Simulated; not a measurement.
# HfH2: response to strain

Aim: deform HfH2 (equal xx and yy strain of -1 %) and compute stress, forces and field gradients with LAPW, PAW and all-electron datasets made for the crystal.

Computed with an electronic-structure code (DFT LDA, scalar-relativistic, unless a step's input says otherwise).

## Step 1: The structure to begin with

The structure is tetragonal, space group I4/mmm (No. 139). Conventional cell: a = 3.478 Å, b = 3.478 Å, c = 4.361 Å, α = 90.00°, β = 90.00°, γ = 90.00°. Hf (site symmetry 4/mmm) has 8 H at 2.05 Å in its first shell of neighbours. H (site symmetry -4m2) is surrounded by 4 Hf at 2.05 Å.

Structure file:

```cif
data_structure
_symmetry_space_group_name_H-M 'I4/mmm'
_symmetry_Int_Tables_number 139
_cell_length_a 3.4780
_cell_length_b 3.4780
_cell_length_c 4.3610
_cell_angle_alpha 90.000
_cell_angle_beta 90.000
_cell_angle_gamma 90.000
_cell_volume 52.75
loop_
_atom_site_label
_atom_site_type_symbol
_atom_site_symmetry_multiplicity
_atom_site_Wyckoff_symbol
_atom_site_fract_x
_atom_site_fract_y
_atom_site_fract_z
_atom_site_occupancy
Hf1 Hf 2 a 0.00000 0.00000 0.00000 1
H1 H 4 d 0.00000 0.50000 0.25000 1
```

The file gives the conventional cell by its symmetry; the runs use the cell typed in the input.

Atoms are numbered in the order of the input: Hf1, H2, H3.

## Step 2: After the deformation

Space group I4/mmm before, I4/mmm after.

## Step 3: LAPW, all electrons

File input.yaml:

```yaml
crystal:
  lattice:
    - [-1.72161, 1.72161, 2.1805]
    - [1.72161, -1.72161, 2.1805]
    - [1.72161, 1.72161, -2.1805]
  atoms:
    - { symbol: Hf, position: [0.0, 0.0, 0.0] }
    - { symbol: H, position: [0.75, 0.25, 0.5] }
    - { symbol: H, position: [0.25, 0.75, 0.5] }
kpoints:
  mp_grid: { grid: [12, 12, 12] }
  band_path:
    path:
      - [0.0, 0.0, 0.0]
      - [0.0, 0.0, 0.5]
      - [0.25, 0.25, 0.25]
      - [0.0, 0.5, 0.0]
      - [0.0, 0.0, 0.0]
      - [0.5, 0.5, -0.5]
      - [0.4058466172, 0.5941533828, -0.4058466172]
      - [-0.4058466172, 0.4058466172, 0.4058466172]
      - [0.0, 0.0, 0.0]
    npoints: 5
scf:
  occupations: { method: fermi_dirac, width: 0.03 }
hamiltonian:
  xc: lda
  pseudopotentials: { kind: all_electron, lapw: { basis_error: 0.0005 } }
output:
  forces: true
  stress: true
  eigenvalues: true
```

The run is started by

```
dft run input.yaml --threads 1 --pin off --max-ram 4096MiB --backend cpu --events-out ev --progress --plain --runs-dir out
```

The log of the run:

```text
LAPW: plane waves up to 9.173 Å⁻¹, error target 5.0e-4 eV per atom; small_component_spin mean_spin; H in spheres of 0.660 Å, 1 of its electrons in bands, Dirac shells []; Hf in spheres of 1.378 Å, 42 of its electrons in bands, Dirac shells []
Engine: dft
Pseudopotentials: kind: all_electron
Pseudopotential: Hf, LAPW, valence charge 42, Koelling and Harmon's equation, gaussian nucleus
Pseudopotential: H, LAPW, valence charge 1, Koelling and Harmon's equation, gaussian nucleus
Functional definition: SPW92
  exchange = slater_x
  correlation = pw_c
Crystal: 3 atoms, lattice volume = 25.851 Å³
Basis set: ecut = 320.6089052621862 eV, 323 PW (Γ), exchange–correlation at level 2
Bands: 27, of which v1, the nominal top of the filled ones, is band 22 counted from 1 (21 counted from 0)
Symmetry: 16 space group operations
Space group: I4/mmm (ITA 139), of the structure as read, at distance tolerance 3.0e-5 Å
k-points: 163 of 1728
Non-local potential: Hf, projectors of the file, none
Non-local potential: H, projectors of the file, none
Initial density: superposition of atomic densities (chi_scale 0.1, normalization cell, long waves kept (reshape's long-wave potential 0.00 eV rms))
Initial wavefunctions: plane waves of lowest kinetic energy (no species holds an atomic orbital)
Functional: x = slater, c = lda
iter 1 solved again at ethr=2.49e-3 eV; its pass at ethr=1.00e-1 eV (dr2=1.10e0 eV) is discarded
SCF iter   1: F=—  HF=-410039.594288 eV  |F-HF|=—  |Δ(HF+E_count)|=         —  Δρ=6.83e-2  dr2=1.10e0  ethr=2.49e-3  ⟨swp⟩=2.0  Hψ=27550  notcnv=0
preconditioner: auto → Kerker (q_TF=auto, 2.981 Å⁻¹)  [metal: Δε(μ)=0.025 eV  Ē_g=18.700 eV  σ=0.030 eV  W_gap=0.20  n_scr=14 (ndim 8)  ℏωp=37.2 eV  f_vac=0.000  D(μ)=0.68/eV (n_scr^D=0)]
SCF iter   2: F=—  HF=-410039.088480 eV  |F-HF|=—  |Δ(HF+E_count)|=   5.06e-1  Δρ=3.79e-2  dr2=3.69e-1  ethr=2.49e-3  ⟨swp⟩=2.9  Hψ=13446  notcnv=0
SCF iter   3: F=—  HF=-410039.009178 eV  |F-HF|=—  |Δ(HF+E_count)|=   7.93e-2  Δρ=1.98e-2  dr2=1.14e-1  ethr=8.39e-4  ⟨swp⟩=2.8  Hψ=13785  notcnv=0
SCF iter   4: F=—  HF=-410038.921680 eV  |F-HF|=—  |Δ(HF+E_count)|=   8.75e-2  Δρ=1.01e-2  dr2=3.21e-2  ethr=2.58e-4  ⟨swp⟩=2.2  Hψ=13578  notcnv=0
iter 5 solved again at ethr=3.82e-6 eV; its pass at ethr=7.29e-5 eV (dr2=1.68e-3 eV) is discarded
SCF iter   5: F=—  HF=-410038.919259 eV  |F-HF|=—  |Δ(HF+E_count)|=         —  Δρ=2.29e-3  dr2=1.68e-3  ethr=3.82e-6  ⟨swp⟩=2.0  Hψ=21760  notcnv=0
the basis was enlarged: its passes take 288.6 KiB over the memory plan, 1 of 1 planned eigensolver slots
SCF iter   6: F=—  HF=-410038.919284 eV  |F-HF|=—  |Δ(HF+E_count)|=   2.45e-5  Δρ=9.07e-4  dr2=2.22e-4  ethr=3.82e-6  ⟨swp⟩=2.0  Hψ=12897  notcnv=0
SCF iter   7: F=—  HF=-410038.919289 eV  |F-HF|=—  |Δ(HF+E_count)|=   4.79e-6  Δρ=1.46e-4  dr2=7.05e-6  ethr=5.06e-7  ⟨swp⟩=2.0  Hψ=12897  notcnv=0
SCF iter   8: F=—  HF=-410038.919287 eV  |F-HF|=—  |Δ(HF+E_count)|=   1.61e-6  Δρ=6.15e-5  dr2=1.30e-6  ethr=1.60e-8  ⟨swp⟩=3.0  Hψ=13185  notcnv=0
SCF iter   9: F=-410038.919287 eV  HF=-410038.919287 eV  |F-HF|=2.62e-9  |Δ(HF+E_count)|=   3.20e-7  Δρ=1.04e-5  dr2=2.39e-8  ethr=2.95e-9  ⟨swp⟩=2.0  Hψ=12897  notcnv=0
SCF 1 converged in 9 iterations: F = -410038.919287 eV  dr2 = 2.39e-8
NSCF: frozen V_eff on 41 k-points
SCF converged after 9 iterations
Free energy (F): -410038.919287 eV
Harris-Foulkes:  -410038.919287 eV  (|F-HF|=2.62e-9)
Internal energy: -410038.917202 eV  (E = F + TS)
E sigma→0 (E₀):  -410038.918244 eV
Entropy (-TS):   -0.002085 eV (-0.695 meV/atom)
Fermi energy:    18.592330 eV
--- Per-component energies (eV) ---
  E_band       = -3948.358498
  E_kinetic    = 456115.166640
  E_xc         = -8189.717599
  E_electrostatic = -857964.366242  (all electrons and nuclei)
  E_smearing   = -0.002085  (= −TS)
  E_closure    = 0.000000  (closes the sum)
  E_atoms      = -410022.030668  (free atoms, spherical and without spin; not in F)
  Σ components = -410038.919287   (vs F -410038.919287, Δ=0.00e0)
  Basis errors (estimates in eV, not in F): energy 2.3e-4 per atom: plane waves 2.1e-4 (1.2e-4 summed), levels above the bands 2.0e-113, relativity 3.8e-9, radial functions 2.2e-5, core shells 9.2e-8; eigenvalues (radial functions only) 1.1e-5; not estimated: angular momenta, meshes, grids; target (lapw.basis_error) 5.0e-4; muffin-tin radii H 0.660 Å, Hf 1.378 Å
--- Forces (eV/Å), atoms counted from 1 ---
  atom   1  Hf    -0.00000000     0.00000000     0.00000000
  atom   2  H      0.00000000     0.00000000     0.00000000
  atom   3  H     -0.00000000    -0.00000000     0.00000000
  max |Σ_I F_I| component: 5.42e-20 eV/Å
--- Stress (GPa, compression-positive) ---
       -4.893796       0.000000       0.000000
        0.000000      -4.893796       0.000000
        0.000000       0.000000      -6.737439
  P = ⅓ Tr σ = -5.5083 GPa (-55.083 kbar)
--- Band table (eV; the first three rows and the last of 163) ---
  k-point 0: bands = ["-354.4621", "-354.4588", "-354.4588", "-182.8487", "-182.8391", "-182.8381", "-182.8381", "-182.8233", "-43.7622", "-12.2423", "-12.2423", "-12.1866", "6.1261", "6.2396", "6.2396", "6.2483", "6.2741", "6.2741", "6.3018", "7.3203", "17.5944", "18.1018", "18.1018", "18.8246", "20.5356", "21.8114", "30.1774"]
  k-point 1: bands = ["-354.4621", "-354.4588", "-354.4588", "-182.8487", "-182.8391", "-182.8381", "-182.8381", "-182.8233", "-43.7592", "-12.2862", "-12.2503", "-12.2021", "6.1325", "6.2378", "6.2415", "6.2493", "6.2710", "6.2717", "6.2986", "7.5702", "16.0738", "18.3078", "18.9462", "19.8832", "20.2563", "21.6854", "29.1406"]
  k-point 2: bands = ["-354.4621", "-354.4588", "-354.4588", "-182.8487", "-182.8391", "-182.8381", "-182.8381", "-182.8233", "-43.7510", "-12.4034", "-12.2721", "-12.2441", "6.1511", "6.2358", "6.2467", "6.2520", "6.2631", "6.2651", "6.2902", "8.2878", "14.6110", "18.9169", "19.2246", "19.3161", "21.7896", "22.1104", "28.6931"]
  k-point 162: bands = ["-354.4621", "-354.4588", "-354.4588", "-182.8487", "-182.8391", "-182.8381", "-182.8381", "-182.8233", "-43.7032", "-12.7699", "-12.5168", "-12.5168", "6.2275", "6.2335", "6.2349", "6.2349", "6.2556", "6.2799", "6.2799", "10.9224", "14.3724", "14.7302", "23.2280", "23.3518", "23.3518", "24.4435", "24.4435"]
```

Run time: 39 s. Hardware: 1 thread of Arm Neoverse V2, shared host; peak memory 0.6 GiB.

Result: pressure -5.51 GPa; no gap.

## Step 4: Frozen-core PAW

File input.yaml:

```yaml
crystal:
  lattice:
    - [-1.72161, 1.72161, 2.1805]
    - [1.72161, -1.72161, 2.1805]
    - [1.72161, 1.72161, -2.1805]
  atoms:
    - { symbol: Hf, position: [0.0, 0.0, 0.0] }
    - { symbol: H, position: [0.75, 0.25, 0.5] }
    - { symbol: H, position: [0.25, 0.75, 0.5] }
kpoints:
  mp_grid: { grid: [12, 12, 12] }
scf:
  occupations: { method: fermi_dirac, width: 0.03 }
hamiltonian:
  xc: lda
  pseudopotentials: { kind: paw }
output:
  forces: true
  stress: true
  eigenvalues: true
  efg: { contact_densities: true }
  write_density: true
  write_potential: true
  elf: true
  volumetric_format: npy
```

The run is started by

```
dft run input.yaml --threads 1 --pin off --max-ram 4096MiB --backend cpu --events-out ev --progress --plain --runs-dir out
```

The log of the run:

```text
Hf: output.efg is read without spin–orbit coupling, which moves field gradients at and beside such atoms by some per cent and up to a factor of two; PAW files take it under magnetization.noncollinear and magnetization.spin_orbit
Engine: dft
Pseudopotentials: kind: paw
Pseudopotential: Hf, paw, valence charge 26, recommended cutoff 420 eV (normal)
Pseudopotential: H, paw, valence charge 1, recommended cutoff 420 eV (normal)
Functional definition: SPW92
  exchange = slater_x
  correlation = pw_c
Crystal: 3 atoms, lattice volume = 25.851 Å³
Basis set: ecut = 420 eV, 519 PW (Γ)
Bands: 18, of which v1, the nominal top of the filled ones, is band 14 counted from 1 (13 counted from 0)
Symmetry: 16 space group operations
Space group: I4/mmm (ITA 139), of the structure as read, at distance tolerance 3.0e-5 Å
k-points: 163 of 1728
Non-local potential: Hf, projectors of the file, l = 0: 3, l = 1: 2, l = 2: 2, l = 3: 3
Non-local potential: H, projectors of the file, l = 0: 2, l = 1: 1
PAW form: soft (Blöchl's): semilocal exchange-correlation on the pseudo side does not see the compensation charge
PAW frozen core: Hf, regenerated for the run's functional, and the local potential with it (the file was generated under x = pbe(κ = 0.804, μ = 0.2195149727645171), c = pbe(β = 0.06672455060314922))
PAW one-centre angular grid: Hf, 590 points (default); XC on 64 Gauss nodes
PAW one-centre angular grid: H, 110 points (default); XC on 64 Gauss nodes
Initial density: superposition of atomic densities (neutral atoms: chi_scale 0, normalization atom), corrected by the library's trained network
Initial wavefunctions: pseudopotential atomic-orbital guess
Functional: x = slater, c = lda
SCF iter   1: F=—  HF=-15509.865817 eV  |F-HF|=—  |Δ(HF+E_count)|=         —  Δρ=1.13e-2  dr2=2.27e-2  ethr=1.77e-3  ⟨swp⟩=5.0  Hψ=12272  notcnv=0
preconditioner: auto → Kerker (q_TF=auto, 2.765 Å⁻¹)  [metal: Δε(μ)=0.018 eV  Ē_g=18.649 eV  σ=0.030 eV  W_gap=0.14  n_scr=12 (ndim 8)  ℏωp=37.2 eV  f_vac=0.000  D(μ)=0.73/eV (n_scr^D=0)]
SCF iter   2: F=—  HF=-15509.859580 eV  |F-HF|=—  |Δ(HF+E_count)|=   6.24e-3  Δρ=6.36e-3  dr2=7.57e-3  ethr=8.11e-5  ⟨swp⟩=2.0  Hψ=4811  notcnv=0
SCF iter   3: F=—  HF=-15509.857445 eV  |F-HF|=—  |Δ(HF+E_count)|=   2.14e-3  Δρ=1.21e-3  dr2=4.03e-4  ethr=2.70e-5  ⟨swp⟩=2.0  Hψ=5175  notcnv=0
SCF iter   4: F=—  HF=-15509.856727 eV  |F-HF|=—  |Δ(HF+E_count)|=   7.18e-4  Δρ=5.95e-4  dr2=3.84e-5  ethr=1.44e-6  ⟨swp⟩=2.0  Hψ=5233  notcnv=0
SCF iter   5: F=—  HF=-15509.856735 eV  |F-HF|=—  |Δ(HF+E_count)|=   7.50e-6  Δρ=6.54e-5  dr2=9.24e-7  ethr=1.37e-7  ⟨swp⟩=2.0  Hψ=5220  notcnv=0
SCF iter   6: F=—  HF=-15509.856734 eV  |F-HF|=—  |Δ(HF+E_count)|=   8.26e-7  Δρ=2.04e-5  dr2=9.78e-8  ethr=3.57e-10  ⟨swp⟩=9.8  Hψ=25381  notcnv=0
SCF iter   7: F=-15509.856734 eV  HF=-15509.856734 eV  |F-HF|=1.82e-8  |Δ(HF+E_count)|=   4.55e-9  Δρ=7.45e-6  dr2=1.85e-8  ethr=3.49e-10  ⟨swp⟩=7.5  Hψ=17702  notcnv=0
SCF 1 converged in 7 iterations: F = -15509.856734 eV  dr2 = 1.85e-8
SCF converged after 7 iterations
Free energy (F): -15509.856734 eV
Harris-Foulkes:  -15509.856734 eV  (|F-HF|=1.82e-8)
Internal energy: -15509.854647 eV  (E = F + TS)
E sigma→0 (E₀):  -15509.855690 eV
Entropy (-TS):   -0.002087 eV (-0.696 meV/atom)
Fermi energy:    18.321763 eV
--- Per-component energies (eV) ---
  E_band       = -0.911450
  E_kinetic    = 453.334030
  E_local      = -5316.446972  (includes V_loc(G=0)·N_el)
  E_nonlocal   = -1230.354436
  E_hartree    = 2484.111411
  E_xc         = -316.344286
  E_vxc        = -291.290626  (∫ρ·V_xc dr)
  E_paw        = -6685.859075  (= ΣΔE_a)
  E_vpaw       = 1415.631978  (= ΣTr[D̂ρ^β])
  E_aug_tail   = -0.002350  (compensation charges beyond the density's cutoff)
  E_ewald      = -4900.750212
  E_core_change = 2.457243  (= ΣΔE_core)
  E_smearing   = -0.002087  (= −TS)
  E_closure    = 0.000000  (closes the sum)
  Σ components = -15509.856734   (vs F -15509.856734, Δ=0.00e0)
--- Forces (eV/Å), atoms counted from 1 ---
  atom   1  Hf    -0.00000000     0.00000000     0.00000000
  atom   2  H      0.00000000    -0.00000000     0.00000000
  atom   3  H      0.00000000    -0.00000000     0.00000000
  max |Σ_I F_I| component: 2.17e-19 eV/Å
--- Stress (GPa, compression-positive) ---
       -4.925487      -0.000000      -0.000000
       -0.000000      -4.925487      -0.000000
       -0.000000      -0.000000      -6.764350
  P = ⅓ Tr σ = -5.5384 GPa (-55.384 kbar)
--- PAW observables at the nuclei: V_zz in 10²¹ V/m², potentials from the cell's mean, atoms counted from 1 ---
  atom   1  Hf V_zz =    -3.181742   η = 0.0000   by run symmetry: allowed
            electrostatic potential = -14181.903103 V   contact ρ = 7500115.066230 e/Å³
  atom   2  H  V_zz =    -0.003699   η = 0.0000   by run symmetry: allowed
            electrostatic potential = -51.143928 V   contact ρ = 2.842191 e/Å³
  atom   3  H  V_zz =    -0.003699   η = 0.0000   by run symmetry: allowed
            electrostatic potential = -51.143928 V   contact ρ = 2.842191 e/Å³
--- Band table (eV; the first three rows and the last of 163) ---
  k-point 0: bands = ["-44.0370", "-12.5163", "-12.5163", "-12.4601", "5.8494", "5.9632", "5.9632", "5.9717", "5.9972", "5.9972", "6.0253", "7.0490", "17.3178", "17.8316", "17.8316", "18.5542", "20.2648", "21.5412"]
  k-point 1: bands = ["-44.0340", "-12.5602", "-12.5243", "-12.4756", "5.8559", "5.9615", "5.9652", "5.9727", "5.9942", "5.9948", "6.0221", "7.2990", "15.8008", "18.0374", "18.6756", "19.6109", "19.9854", "21.4150"]
  k-point 2: bands = ["-44.0258", "-12.6774", "-12.5461", "-12.5175", "5.8744", "5.9595", "5.9704", "5.9754", "5.9862", "5.9882", "6.0138", "8.0167", "14.3388", "18.6461", "18.9538", "19.0451", "21.5189", "21.8395"]
  k-point 162: bands = ["-43.9780", "-13.0432", "-12.7906", "-12.7906", "5.9509", "5.9572", "5.9580", "5.9580", "5.9787", "6.0035", "6.0035", "10.6524", "14.1012", "14.4610", "22.9573", "23.0801", "23.0801", "24.1717"]
```

Run time: 6.8 s. Hardware: 1 thread of Arm Neoverse V2, shared host; peak memory 0.41 GiB.

Result: pressure -5.54 GPa; no gap; Vzz Hf1 -3.18 (η = 0.00), H2 0 (by symmetry or below 0.004) (10²¹ V/m²).

The fields are shown in the conventional cell of this run's space group, carried over from its grid by interpolation.

Density in a lattice plane of the grid's cell (edges 3.44 and 4.36 Å, at 0.000 of the third edge), which holds Hf and H.

Ten even steps from ' ' (0.10 e/Å³) to '@' (35.44 e/Å³):
```
%%**==..                      ..==**
==--::..                      ..::--
....                              ..
                                    
                                    
                                    
                                    
                                    
                                    
                                    
                                    
                                    
                                    
                                    
                                    
                                    
....                              ..
==--::..                      ..::--
%%**==..                      ..==**
@@%%++::                      ::++%%
```
Columns run along the first of these edges and rows up along the second, over one cell in 18 and 20 even steps from the bottom left corner. Atoms in the plane (fractional): Hf at (0.00, 0.00), H at (0.50, 0.75), H at (0.50, 0.25).

ELF in the same plane.

Ten even steps from '0' (0.09) to '9' (1.00):
```
788741002220014788
887630035653003678
765310268996201356
432101599999510123
110013799999731001
000124799999742100
111224689998642211
222223456665432222
333222222222222233
333222111111122233
333222222222222233
222223456665432222
111224689998642211
000124799999742100
110013799999731001
432101599999510123
765310269986201356
887630035653003678
788741002220014788
778751000100015787
```
Columns run along the first of these edges and rows up along the second, over one cell in 18 and 20 even steps from the bottom left corner. Atoms in the plane (fractional): Hf at (0.00, 0.00), H at (0.50, 0.75), H at (0.50, 0.25).

Both are smooth fields of the valence electrons: close to the nuclei they are not physical.

Maxima of ELF outside the ion cores: 1.00 at H.

(Continued in part 2 of 2.)
